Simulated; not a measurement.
# LiTa4O: from a guess to a relaxed structure, part 4 of 4

Where does this trial cell of LiTa4O go when cell and atoms are let free?

DFT PBE, scalar-relativistic, plane waves, PAW. Earlier steps stand in the parts before.

### 7 Changed: mp_grid.shift [0.5, 0.5, 0.5], dispersion d3bjatm, lower_state_search off

input.yaml reads:

```yaml
crystal:
  lattice:
    - [3.7396860188, -4.0663759033, 0.0]
    - [3.7396860188, 4.0663759033, 0.0]
    - [0.0, 0.0, 3.0536840168]
  atoms:
    - { symbol: Li, position: [0.5, 0.5, 0.5] }
    - { symbol: Ta, position: [0.7290636966, 0.2709363034, 0.0] }
    - { symbol: Ta, position: [0.8011497457, 0.8011497457, 0.5] }
    - { symbol: Ta, position: [0.2709363034, 0.7290636966, 0.0] }
    - { symbol: Ta, position: [0.1988502543, 0.1988502543, 0.5] }
    - { symbol: O, position: [0.0, 0.0, 0.0] }
basis:
  ecutwfc: 420
kpoints:
  mp_grid: { grid: [8, 8, 12], shift: [0.5, 0.5, 0.5] }
hamiltonian:
  xc: pbe
  dispersion: d3bjatm
scf:
  occupations: { method: gaussian, width: 0.1 }
  lower_state_search: "off"
output:
  forces: true
  eigenvalues: true
  stress: true
```

Command:

```sh
dft run input.yaml --threads 1 --pin off --max-ram 2560MiB --backend cpu --events-out ev --progress --plain --runs-dir out
```

What it wrote, cut to the lines that bear on the results:

```text
Warning: RAYON_NUM_THREADS=1 ignored (pool sized by the plan → 1); use --threads N
[...]
Pseudopotentials: kind: paw
Pseudopotential: Li, paw, valence charge 3, recommended cutoff 420 eV (normal), Li.paw
Pseudopotential: Ta, paw, valence charge 13, recommended cutoff 420 eV (normal), Ta.paw
Pseudopotential: O, paw, valence charge 6, recommended cutoff 420 eV (normal), O.paw
Functional definition: PBE
[...]
Crystal: 6 atoms, lattice volume = 92.875 Å³
[...]
  atom   3  Ta    -0.06763597    -0.00000000     0.00000000
  atom   4  Ta     0.00000000    -0.00097651     0.00000000
  atom   5  Ta     0.06763597     0.00000000     0.00000000
  atom   6  O      0.00000000     0.00000000     0.00000000
[...]
--- Stress (GPa, compression-positive) ---
       -4.024140      -0.000000      -0.000000
       -0.000000      -4.299071       0.000000
       -0.000000       0.000000      -4.605517
  P = ⅓ Tr σ = -4.3096 GPa (-43.096 kbar)
--- Band table (eV; the first three rows and the last of 120) ---
[...]
```

It took 20 s on 1 thread of Arm Neoverse V2, shared host; peak memory 0.54 GiB.

| run | ending | energy change | pressure (GPa) | gap (eV) | force (eV/Å) | cycles | time |
| --- | --- | --- | --- | --- | --- | --- | --- |
| step 6 | converged | 0 | 0.0 | 0.00 | 0.00 | - | 2.7 min |
| variant | converged | -438.7 meV/atom (dispersion and other settings together) | -4.3 | 0.00 | 0.07 | 7 | 20 s |

Changing the k-point mesh, dispersion term and search for lower states moves the energy by -438.7 meV/atom, and the pressure goes from 0.0 to -4.3 GPa and the largest force goes from 0.00 to 0.07 eV/Å.

### 8 What came out

What follows sums up all 4 parts. Changes of volume or cell count from the first structure of part 1.

```
                                                              quantity                                                                      value
                                symmetry at the end (tolerance 0.05 Å)                                                  space group Cmmm (No. 65)
                                                     conventional cell  a = 7.479 Å, b = 8.133 Å, c = 3.054 Å, α = 90.00°, β = 90.00°, γ = 90.00°
                                                                volume                                                              15.48 Å³/atom
energy over the elements (uncorrected; H, N, O, F and Cl as molecules)                                                              +0.21 eV/atom
                                                       gap on the mesh                                                               none (metal)
```

In words: The space group Cmmm (No. 65) is kept, and the volume per atom grows by 14.9 % from the first guess. With a positive formation energy it can't be a ground state. No finished test with a distortion of lower symmetry is shown, so the end may be a saddle point. Spin-orbit coupling is left out for Ta. A spin-polarised run here lost its starting moments, which speaks against magnetism, though one start doesn't rule it out. Other magnetic orders were not searched.
